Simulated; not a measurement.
**CH5GaS2: a spread of methods and bases**

Aim: run CH5GaS2 under a spread of inputs, and see what each costs and gives.

Method: the settings change from run to run; program: unnamed code, Gaussian basis.

## (1) The molecule

The geometry comes from an earlier relaxation with PBE0-D4 in a triple-zeta def2 set; it is a stationary point, not always the lowest conformer.

SMILES `[CH3][Ga]([SH])[SH]`, 9 atoms, charge 0, spin multiplicity 1.

Atoms are counted from 1 here; the program's logs count them from 0.

Bond lengths: C1–Ga2 1.955 Å, C1–H5 1.092 Å, C1–H6 1.092 Å, C1–H7 1.090 Å, Ga2–S3 2.203 Å, Ga2–S4 2.207 Å, S3–H8 1.343 Å, S4–H9 1.343 Å. Angles: Ga2–C1–H5 109.8°, Ga2–C1–H6 110.1°, Ga2–C1–H7 110.9°, H5–C1–H6 108.1°, H5–C1–H7 108.9°, H6–C1–H7 109.0°, C1–Ga2–S3 121.5°, C1–Ga2–S4 123.6°, S3–Ga2–S4 114.9°, Ga2–S3–H8 94.7°, Ga2–S4–H9 94.1°.

## (2) r2SCAN0/aug-pcseg-2

Options: D3(BJ) dispersion, the search for lower states set to light.

Input file in.yaml:

```yaml
crystal:
  periodic: [false, false, false]
  atoms:
    - {symbol: C, position_ang: [0.096139, 1.157377, -0.965677]}
    - {symbol: Ga, position_ang: [0.148490, -0.398470, 0.217696]}
    - {symbol: S, position_ang: [1.846550, -1.802116, 0.200163]}
    - {symbol: S, position_ang: [-1.452988, -0.895921, 1.652557]}
    - {symbol: H, position_ang: [-0.738164, 1.062976, -1.663892]}
    - {symbol: H, position_ang: [-0.051929, 2.068031, -0.382149]}
    - {symbol: H, position_ang: [1.022511, 1.245898, -1.533580]}
    - {symbol: H, position_ang: [1.339237, -2.601556, 1.152680]}
    - {symbol: H, position_ang: [-2.209845, 0.163781, 1.322191]}
basis:
  gaussian: {orbitals: aug-pcseg-2}
hamiltonian: {xc: {name: r2SCAN0}, dispersion: d3bj}
scf: {lower_state_search: light}
output: {forces: true}
```

Started as:

```bash
$ dft run in.yaml --threads 4 --pin off --events-out ev --progress --plain --max-ram 10444MiB
```

Standard output, cut to the lines that bear on the results:

```text
Warning: the engine holds no damping parameters fitted to this dispersion correction and functional, so the run takes those fitted to r2scan0 beside the three-body term, which d3bj leaves out (hamiltonian.dispersion, under Limitations)
Functional definition: r2SCAN0
  name "r2SCAN0"
  cite "Bursch, Neugebauer, Ehlert & Grimme, J. Chem. Phys. 156, 134105 (2022) doi:10.1063/5.0086040"
  cite "Furness, Kaplan, Ning, Perdew & Sun, J. Phys. Chem. Lett. 11, 8208 (2020) doi:10.1021/acs.jpclett.0c02405"
  cite "Furness, Kaplan, Ning, Perdew & Sun, J. Phys. Chem. Lett. 11, 9248 (2020) doi:10.1021/acs.jpclett.0c03077"
  parent r2scan
[...]
1647 factors; their error is unknown
[...]
mean field -75168.59443517 eV, -2762.3948943891 hartree, gradient 1.4e-5 eV, S^2 0.000000; 0 other end points of the search recorded, 0 dependent functions left out
[...]
reference -75168.59445809 eV, -2762.3948952313 hartree; 37, 37 occupied and 283, 283 virtual orbitals, 1647 factors
Total energy: -75168.66994934 eV, -2762.3976694839 hartree
Atom 0 at     0.096139     1.157377    -0.965677 Å, force    -0.001831     0.020324    -0.017085 eV/Å
Atom 1 at     0.148490    -0.398470     0.217696 Å, force     0.002786     0.022092    -0.017390 eV/Å
Atom 2 at     1.846550    -1.802116     0.200163 Å, force    -0.156345    -0.004800     0.106397 eV/Å
Atom 3 at    -1.452988    -0.895921     1.652557 Å, force     0.012883     0.150387    -0.126187 eV/Å
Atom 4 at    -0.738164     1.062976    -1.663892 Å, force     0.148391     0.020822     0.124599 eV/Å
Atom 5 at    -0.051929     2.068031    -0.382149 Å, force     0.025000    -0.162531    -0.106230 eV/Å
Atom 6 at     1.022511     1.245898    -1.533580 Å, force    -0.169234    -0.014498     0.101854 eV/Å
Atom 7 at     1.339237    -2.601556     1.152680 Å, force     0.055774     0.086677    -0.104287 eV/Å
Atom 8 at    -2.209845     0.163781     1.322191 Å, force     0.082577    -0.118473     0.038328 eV/Å
Dipole moment:    -0.148848     0.334206    -0.164310 e Å
```

It took 13 s on 4 threads of Intel Xeon Platinum 8175M at 2.50GHz, shared host; peak memory 1.4 GiB.

Largest force 0.198 eV/Å, dipole 1.93 D.

## (3) B97M-V/aug-pcseg-2

This run has relativity set to scalar.

in.yaml, as its differences from that of step 2:

```diff
@@ -14,4 +14,3 @@
   gaussian: {orbitals: aug-pcseg-2}
-hamiltonian: {xc: {name: r2SCAN0}, dispersion: d3bj}
-scf: {lower_state_search: light}
+hamiltonian: {xc: {name: B97M-V}, pseudopotentials: {relativity: scalar}}
 output: {forces: true}
```

Same command.

Standard output, cut to the lines that bear on the results:

```text
Functional definition: B97M-V
  name "B97M-V"
  cite "Mardirossian & Head-Gordon, J. Chem. Phys. 142, 074111 (2015) doi:10.1063/1.4907719"
  cite "Becke, J. Chem. Phys. 107, 8554 (1997) doi:10.1063/1.475007"
  cite "Vydrov & Van Voorhis, J. Chem. Phys. 133, 244103 (2010) doi:10.1063/1.3521275"
  # Of w^i u^j: cxij and so on, Table III.
[...]
  gx(w, u) = cx00 + cx01*u + cx02*u^2 + (cx10 + cx11*u)*w
  gss(w, u) = css00 + css02*u^2 + css10*w + (css32*w^3 + css42*w^4)*u^2
  gos(w, u) = cos00 + cos01*u + cos03*u^3 + cos10*w + cos32*w^3*u^2
[...]
      + integral(e_c_pw_mod_opposite_spin*gos(b97_w_opposite, b97_u_opposite)) + vv10(b, c)
1609 factors; their error is unknown
[...]
mean field -75621.63435601 eV, -2779.0438043985 hartree, gradient 3.3e-5 eV, S^2 0.000000; 0 other end points of the search recorded, 0 dependent functions left out
[...]
Total energy: -75621.63446944 eV, -2779.0438085669 hartree
Relativity: scalar
Atom 0 at     0.096139     1.157377    -0.965677 Å, force     0.000003    -0.021921     0.014230 eV/Å
Atom 1 at     0.148490    -0.398470     0.217696 Å, force    -0.011238     0.100495    -0.070409 eV/Å
Atom 2 at     1.846550    -1.802116     0.200163 Å, force    -0.125355    -0.015145     0.095243 eV/Å
Atom 3 at    -1.452988    -0.895921     1.652557 Å, force     0.004767     0.127133    -0.103060 eV/Å
Atom 4 at    -0.738164     1.062976    -1.663892 Å, force     0.175314     0.028100     0.141294 eV/Å
Atom 5 at    -0.051929     2.068031    -0.382149 Å, force     0.031875    -0.185260    -0.128060 eV/Å
Atom 6 at     1.022511     1.245898    -1.533580 Å, force    -0.198177    -0.011039     0.113988 eV/Å
Atom 7 at     1.339237    -2.601556     1.152680 Å, force     0.042811     0.086240    -0.095703 eV/Å
Atom 8 at    -2.209845     0.163781     1.322191 Å, force     0.079999    -0.108603     0.032478 eV/Å
Dipole moment:    -0.138287     0.324139    -0.163358 e Å
```

Run time: 16 s. Hardware: 4 threads of Intel Xeon Platinum 8175M at 2.50GHz, shared host; peak memory 0.71 GiB.

Largest force 0.229 eV/Å, dipole 1.87 D.

## (4) B3LYP/cc-pVTZ

Set apart from the defaults: coordinates scaled by 1.05, the search for lower states set to full.

Input file in.yaml:

```yaml
crystal:
  periodic: [false, false, false]
  atoms:
    - {symbol: C, position_ang: [0.100946, 1.215246, -1.013961]}
    - {symbol: Ga, position_ang: [0.155914, -0.418394, 0.228581]}
    - {symbol: S, position_ang: [1.938877, -1.892222, 0.210171]}
    - {symbol: S, position_ang: [-1.525637, -0.940717, 1.735185]}
    - {symbol: H, position_ang: [-0.775072, 1.116124, -1.747087]}
    - {symbol: H, position_ang: [-0.054526, 2.171433, -0.401256]}
    - {symbol: H, position_ang: [1.073637, 1.308193, -1.610259]}
    - {symbol: H, position_ang: [1.406198, -2.731634, 1.210314]}
    - {symbol: H, position_ang: [-2.320337, 0.171970, 1.388301]}
basis:
  gaussian: {orbitals: cc-pVTZ}
hamiltonian: {xc: {name: B3LYP}}
scf: {lower_state_search: full}
```

The command is unchanged.

Standard output, cut to the lines that bear on the results:

```text
Functional definition: B3LYP
  name "B3LYP"
  cite "Stephens, Devlin, Chabalowski & Frisch, J. Phys. Chem. 98, 11623 (1994) doi:10.1021/j100096a001"
  cite "Becke, Phys. Rev. A 38, 3098 (1988) doi:10.1103/PhysRevA.38.3098"
  cite "Lee, Yang & Parr, Phys. Rev. B 37, 785 (1988) doi:10.1103/PhysRevB.37.785"
  cite "Vosko, Wilk & Nusair, Can. J. Phys. 58, 1200 (1980) doi:10.1139/p80-159"
[...]
1424 factors; their error is unknown
[...]
mean field -75174.22596729 eV, -2762.6018493773 hartree, gradient 6.8e-5 eV, S^2 0.000000; 0 other end points of the search recorded, 0 dependent functions left out
reference -75174.22624256 eV, -2762.6018594934 hartree; 37, 37 occupied and 174, 174 virtual orbitals, 1424 factors
Total energy: -75174.22624256 eV, -2762.6018594934 hartree
```

It took 3 s on 4 threads of Intel Xeon Platinum 8175M at 2.50GHz, shared host; peak memory 0.53 GiB.

## (5) B97/def2-SVPD

Input file in.yaml:

```yaml
crystal:
  periodic: [false, false, false]
  atoms:
    - {symbol: C, position_ang: [0.096139, 1.157377, -0.965677]}
    - {symbol: Ga, position_ang: [0.148490, -0.398470, 0.217696]}
    - {symbol: S, position_ang: [1.846550, -1.802116, 0.200163]}
    - {symbol: S, position_ang: [-1.452988, -0.895921, 1.652557]}
    - {symbol: H, position_ang: [-0.738164, 1.062976, -1.663892]}
    - {symbol: H, position_ang: [-0.051929, 2.068031, -0.382149]}
    - {symbol: H, position_ang: [1.022511, 1.245898, -1.533580]}
    - {symbol: H, position_ang: [1.339237, -2.601556, 1.152680]}
    - {symbol: H, position_ang: [-2.209845, 0.163781, 1.322191]}
basis:
  gaussian: {orbitals: def2-SVPD}
hamiltonian: {xc: {name: B97}}
```

The command is unchanged.

Standard output, cut to the lines that bear on the results:

```text
Functional definition: B97
  name "B97"
  cite "Becke, J. Chem. Phys. 107, 8554 (1997) doi:10.1063/1.475007"
[...]
      + integral(e_c_pw_opposite_spin*poly(b97_u_opposite, cos0, cos1, cos2))
1484 factors; their error is unknown
[...]
mean field -75150.12865078 eV, -2761.7162893295 hartree, gradient 5.5e-5 eV, S^2 0.000000; 0 other end points of the search recorded, 0 dependent functions left out
reference -75150.12868955 eV, -2761.7162907541 hartree; 37, 37 occupied and 115, 115 virtual orbitals, 1484 factors
Total energy: -75150.12868955 eV, -2761.7162907541 hartree
```

It took 4.2 s on 4 threads of Intel Xeon Platinum 8175M at 2.50GHz, shared host; peak memory 0.44 GiB.

## (6) wPBEh/aug-pcseg-2

Set apart from the defaults: unrestricted orbitals, a point charge of 2.00 e beside it, high accuracy.

in.yaml, as its differences from that of step 5:

```diff
@@ -13,3 +13,5 @@
 basis:
-  gaussian: {orbitals: def2-SVPD}
-hamiltonian: {xc: {name: B97}}
+  gaussian: {orbitals: aug-pcseg-2, point_charges: [{charge: 2.00, position_ang: [4.987, 0.235, -0.337]}]}
+magnetization: {spin_polarized: true, initial_magnetization: 0}
+hamiltonian: {xc: {name: wPBEh}}
+accuracy: high
```

The command is unchanged.

Standard output, cut to the lines that bear on the results:

```text
Functional definition: wPBEh
  name "wPBEh"
  cite "Heyd, Scuseria & Ernzerhof, J. Chem. Phys. 118, 8207 (2003) doi:10.1063/1.1564060"
  cite "Krukau, Vydrov, Izmaylov & Scuseria, J. Chem. Phys. 125, 224106 (2006) doi:10.1063/1.2404663"
  cite "Heyd & Scuseria, J. Chem. Phys. 120, 7274 (2004) doi:10.1063/1.1668634"
  cite "Ernzerhof & Perdew, J. Chem. Phys. 109, 3313 (1998) doi:10.1063/1.476928"
  cite "Perdew, Burke & Ernzerhof, Phys. Rev. Lett. 77, 3865 (1996) doi:10.1103/PhysRevLett.77.3865"
  parent pbe
[...]
4839 factors; integrals over basis functions are off by at most 4.2e-9 eV
223 factors; integrals over basis functions are off by at most 1.8e-9 eV
[...]
mean field -75161.41386998 eV, -2762.1310134856 hartree, gradient 2.3e-8 eV, S^2 0.965532; 9 other end points of the search recorded, 0 dependent functions left out
reference -75161.41387946 eV, -2762.1310138341 hartree; 37, 37 occupied and 283, 283 virtual orbitals, 4839 factors
Total energy: -75161.41387946 eV, -2762.1310138341 hartree
```

Run time: 82 s. Hardware: 4 threads of Intel Xeon Platinum 8175M at 2.50GHz, shared host; peak memory 3.9 GiB.

⟨S²⟩ 0.966. The spin excess of 0.97 shows a contaminated determinant.

## (7) wB97M-V/x2c-TZVPPall

Set apart from the defaults: finite nuclei.

in.yaml, as its differences from that of step 6:

```diff
@@ -13,5 +13,4 @@
 basis:
-  gaussian: {orbitals: aug-pcseg-2, point_charges: [{charge: 2.00, position_ang: [4.987, 0.235, -0.337]}]}
-magnetization: {spin_polarized: true, initial_magnetization: 0}
-hamiltonian: {xc: {name: wPBEh}}
-accuracy: high
+  gaussian: {orbitals: x2c-TZVPPall, nuclear_model: gaussian}
+hamiltonian: {xc: {name: wB97M-V}}
+output: {forces: true}
```

The command is unchanged.

Standard output, cut to the lines that bear on the results:

```text
Functional definition: wB97M-V
  name "wB97M-V"
  cite "Mardirossian & Head-Gordon, J. Chem. Phys. 144, 214110 (2016) doi:10.1063/1.4952647"
  cite "Becke, J. Chem. Phys. 107, 8554 (1997) doi:10.1063/1.475007"
  cite "Vydrov & Van Voorhis, J. Chem. Phys. 133, 244103 (2010) doi:10.1063/1.3521275"
  # Of w^i u^j: cxij and so on, Table III.
[...]
  gx(w, u) = 1 - cx + cx01*u + cx10*w
  gss(w, u) = css00 + css04*u^4 + css10*w + css20*w^2 + css43*w^4*u^3
  gos(w, u) = cos00 + cos10*w + (cos20 + cos21*u)*w^2 + (cos60 + cos61*u)*w^6
[...]
      + integral(e_c_pw_mod_opposite_spin*gos(b97_w_opposite, b97_u_opposite)) + vv10(b, c)
1459 factors; their error is unknown
313 factors; integrals over basis functions are off by at most 9.4e-6 eV
[...]
Total energy: -75741.13286694 eV, -2783.4352936763 hartree
Relativity: scalar
Atom 0 at     0.096139     1.157377    -0.965677 Å, force     0.002161    -0.059157     0.042001 eV/Å
Atom 1 at     0.148490    -0.398470     0.217696 Å, force    -0.010147     0.028242    -0.013900 eV/Å
Atom 2 at     1.846550    -1.802116     0.200163 Å, force    -0.124194     0.030016     0.058067 eV/Å
Atom 3 at    -1.452988    -0.895921     1.652557 Å, force     0.049961     0.093340    -0.105906 eV/Å
Atom 4 at    -0.738164     1.062976    -1.663892 Å, force     0.069835     0.005067     0.061810 eV/Å
Atom 5 at    -0.051929     2.068031    -0.382149 Å, force     0.012055    -0.081235    -0.045044 eV/Å
Atom 6 at     1.022511     1.245898    -1.533580 Å, force    -0.079227    -0.009376     0.049669 eV/Å
Atom 7 at     1.339237    -2.601556     1.152680 Å, force     0.022563     0.059803    -0.061510 eV/Å
Atom 8 at    -2.209845     0.163781     1.322191 Å, force     0.056994    -0.066700     0.014813 eV/Å
Dipole moment:    -0.144049     0.321313    -0.157608 e Å
```

It took 11 s on 4 threads of Intel Xeon Platinum 8175M at 2.50GHz, shared host; peak memory 0.94 GiB.

Largest force 0.150 eV/Å, dipole 1.85 D.

## (8) PBE0/def2-TZVPP

Options: D3(BJ) with three-body dispersion.

in.yaml, as its differences from that of step 7:

```diff
@@ -13,4 +13,4 @@
 basis:
-  gaussian: {orbitals: x2c-TZVPPall, nuclear_model: gaussian}
-hamiltonian: {xc: {name: wB97M-V}}
+  gaussian: {orbitals: def2-TZVPP}
+hamiltonian: {xc: {name: PBE0}, dispersion: d3bjatm}
 output: {forces: true}
```

Launched as before.

Standard output, cut to the lines that bear on the results:

```text
Functional definition: PBE0
  name "PBE0"
  cite "Adamo & Barone, J. Chem. Phys. 110, 6158 (1999) doi:10.1063/1.478522"
  cite "Perdew, Burke & Ernzerhof, Phys. Rev. Lett. 77, 3865 (1996) doi:10.1103/PhysRevLett.77.3865"
  parent pbe
[...]
1518 factors; their error is unknown
[...]
mean field -75155.17772127 eV, -2761.9018392476 hartree, gradient 1.8e-5 eV, S^2 0.000000; 0 other end points of the search recorded, 0 dependent functions left out
[...]
reference -75155.17775056 eV, -2761.9018403240 hartree; 37, 37 occupied and 196, 196 virtual orbitals, 1518 factors
Total energy: -75155.37097600 eV, -2761.9089412279 hartree
Atom 0 at     0.096139     1.157377    -0.965677 Å, force     0.000620     0.017885    -0.016939 eV/Å
Atom 1 at     0.148490    -0.398470     0.217696 Å, force    -0.003037     0.007979    -0.001966 eV/Å
Atom 2 at     1.846550    -1.802116     0.200163 Å, force    -0.003529    -0.011748     0.011807 eV/Å
Atom 3 at    -1.452988    -0.895921     1.652557 Å, force    -0.009984     0.013654    -0.004739 eV/Å
Atom 4 at    -0.738164     1.062976    -1.663892 Å, force     0.020407     0.002578     0.017958 eV/Å
Atom 5 at    -0.051929     2.068031    -0.382149 Å, force     0.003618    -0.024178    -0.013072 eV/Å
Atom 6 at     1.022511     1.245898    -1.533580 Å, force    -0.023413    -0.001806     0.013772 eV/Å
Atom 7 at     1.339237    -2.601556     1.152680 Å, force     0.005987     0.009769    -0.011835 eV/Å
Atom 8 at    -2.209845     0.163781     1.322191 Å, force     0.009331    -0.014133     0.005015 eV/Å
Dipole moment:    -0.152306     0.327727    -0.157230 e Å
```

It took 4.6 s on 4 threads of Intel Xeon Platinum 8175M at 2.50GHz, shared host; peak memory 0.75 GiB.

Largest force 0.028 eV/Å, dipole 1.89 D.

## (9) BLYP/aug-cc-pVDZ

Set apart from the defaults: a grid of angular degree 47, D3(BJ) with three-body dispersion.

in.yaml, as its differences from that of step 8:

```diff
@@ -13,4 +13,3 @@
 basis:
-  gaussian: {orbitals: def2-TZVPP}
-hamiltonian: {xc: {name: PBE0}, dispersion: d3bjatm}
-output: {forces: true}
+  gaussian: {orbitals: aug-cc-pVDZ, final_grid: {core_spheres: 20, valence_spheres: 16, degree: 47}}
+hamiltonian: {xc: {name: BLYP}, dispersion: d3bjatm}
```

The command is unchanged.

Standard output:

```text
Functional definition: BLYP
  name "BLYP"
  cite "Becke, Phys. Rev. A 38, 3098 (1988) doi:10.1103/PhysRevA.38.3098"
  cite "Lee, Yang & Parr, Phys. Rev. B 37, 785 (1988) doi:10.1103/PhysRevB.37.785"
  parameter beta = 0.0042
  parameter a = 0.04918
  parameter b = 0.132
  parameter c = 0.2533
  parameter d = 0.349
  exchange = b88_x(beta = beta)
  correlation = lyp_c(a = a, b = b, c = c, d = d)
1670 factors; their error is unknown
mean field evaluation 1: about -75156.6391 eV, gradient 7.3e1 eV
mean field evaluation 2: about -75135.3772 eV, gradient 9.9e1 eV
mean field evaluation 4: about -75169.4495 eV, gradient 1.2e1 eV
mean field evaluation 8: about -75169.9017 eV, gradient 2.2e-1 eV
mean field evaluation 16: about -75169.8829 eV, gradient 2.4e-4 eV
mean field -75169.88286340 eV, -2762.4422432533 hartree, gradient 2.5e-5 eV, S^2 0.000000; 0 other end points of the search recorded, 0 dependent functions left out
reference -75169.88331119 eV, -2762.4422597095 hartree; 37, 37 occupied and 121, 121 virtual orbitals, 1670 factors
Total energy: -75170.35129773 eV, -2762.4594578975 hartree
```

Run time: 3.9 s. Hardware: 4 threads of Intel Xeon Platinum 8175M at 2.50GHz, shared host; peak memory 0.31 GiB.

## (10) B97/6-31G*

This run has unrestricted orbitals, atoms shaken by 0.15 Å, a grid of angular degree 11.

Input file in.yaml:

```yaml
crystal:
  periodic: [false, false, false]
  atoms:
    - {symbol: C, position_ang: [-0.036788, 1.147102, -0.882738]}
    - {symbol: Ga, position_ang: [0.028699, -0.119848, 0.180067]}
    - {symbol: S, position_ang: [1.813255, -1.849752, 0.201746]}
    - {symbol: S, position_ang: [-1.562459, -0.925929, 1.561582]}
    - {symbol: H, position_ang: [-0.782450, 0.915370, -1.817826]}
    - {symbol: H, position_ang: [-0.332985, 2.127845, -0.179299]}
    - {symbol: H, position_ang: [0.924582, 1.671757, -1.396684]}
    - {symbol: H, position_ang: [1.444915, -2.350154, 1.027570]}
    - {symbol: H, position_ang: [-2.236940, -0.038543, 1.326384]}
basis:
  gaussian: {orbitals: "6-31G*", final_grid: {core_spheres: 5, valence_spheres: 4, degree: 11}}
magnetization: {spin_polarized: true, initial_magnetization: 0}
hamiltonian: {xc: {name: B97}}
output: {forces: true}
```

Launched as before.

Standard output, cut to the lines that bear on the results:

```text
Functional definition: B97
  name "B97"
  cite "Becke, J. Chem. Phys. 107, 8554 (1997) doi:10.1063/1.475007"
[...]
      + integral(e_c_pw_opposite_spin*poly(b97_u_opposite, cos0, cos1, cos2))
949 factors; integrals over basis functions are off by at most 6.5e-4 eV
[...]
mean field -75149.87367844 eV, -2761.7069192687 hartree, gradient 7.8e-6 eV, S^2 0.000000; 0 other end points of the search recorded, 0 dependent functions left out
[...]
reference -75149.87369857 eV, -2761.7069200085 hartree; 37, 37 occupied and 61, 61 virtual orbitals, 949 factors
Total energy: -75149.87369857 eV, -2761.7069200085 hartree
Atom 0 at    -0.036788     1.147102    -0.882738 Å, force    -0.175992    10.402478    -7.057170 eV/Å
Atom 1 at     0.028699    -0.119848     0.180067 Å, force     1.986709    -9.173100     5.678760 eV/Å
Atom 2 at     1.813255    -1.849752     0.201746 Å, force     6.063488    11.268369   -16.203981 eV/Å
Atom 3 at    -1.562459    -0.925929     1.561582 Å, force     6.196353    -7.240628     1.715486 eV/Å
Atom 4 at    -0.782450     0.915370    -1.817826 Å, force     1.428679     1.004238     2.452889 eV/Å
Atom 5 at    -0.332985     2.127845    -0.179299 Å, force    -0.128334    -2.283786    -2.109431 eV/Å
Atom 6 at     0.924582     1.671757    -1.396684 Å, force    -1.850532    -1.820576     1.160057 eV/Å
Atom 7 at     1.444915    -2.350154     1.027570 Å, force    -7.354169    -9.817696    16.187875 eV/Å
Atom 8 at    -2.236940    -0.038543     1.326384 Å, force    -6.166202     7.660700    -1.824484 eV/Å
Dipole moment:    -0.419540     0.809667    -0.213072 e Å
```

Wall time 2.4 s (4 threads of Intel Xeon Platinum 8175M at 2.50GHz, shared host); peak memory 0.29 GiB.

Largest force 20.647 eV/Å, dipole 4.50 D, ⟨S²⟩ 0.000.

## (11) The runs in one table

```csv
level,charge,multiplicity,geometry,functions,energy (eV),time
r2SCAN0/aug-pcseg-2,0,1,relaxed,320,-75168.670,13 s
B97M-V/aug-pcseg-2,0,1,relaxed,320,-75621.634,16 s
B3LYP/cc-pVTZ,0,1,scaled,211,-75174.226,3 s
B97/def2-SVPD,0,1,relaxed,152,-75150.129,4.2 s
wPBEh/aug-pcseg-2,0,1,"relaxed, point charge",320,-75161.414,82 s
wB97M-V/x2c-TZVPPall,0,1,relaxed,233,-75741.133,11 s
PBE0/def2-TZVPP,0,1,relaxed,233,-75155.371,4.6 s
BLYP/aug-cc-pVDZ,0,1,relaxed,158,-75170.351,3.9 s
B97/6-31G*,0,1,shaken,98,-75149.874,2.4 s
```

## (12) What came out

| quantity | value |
| --- | --- |
| runs | 9 |
| quickest | B97/6-31G*, 2.4 s |
| slowest | wPBEh/aug-pcseg-2, 82 s |
| spread of total energies, same state and geometry | 591.0 eV |
| dipole, same state and geometry | 1.85 to 1.93 D |

In words: wPBEh/aug-pcseg-2 took 34 times as long as B97/6-31G*. The jobs differ in tasks and options as well as level. The totals spread over 591 eV; they can't be compared across methods or bases. Some of these runs are scalar-relativistic and others not, which shifts the totals of all-electron atoms past neon by several eV an atom and more; core potentials, where a basis has them, take the core out of the total altogether. At the PBE0-D4/def2-TZVP geometry and in the same state, the sound runs without point charges leave forces up to 0.23 eV/Å (B97M-V/aug-pcseg-2), against 20.6 eV/Å where the atoms were moved. At that geometry and state the dipole changes by 4 % between the lowest and highest value.
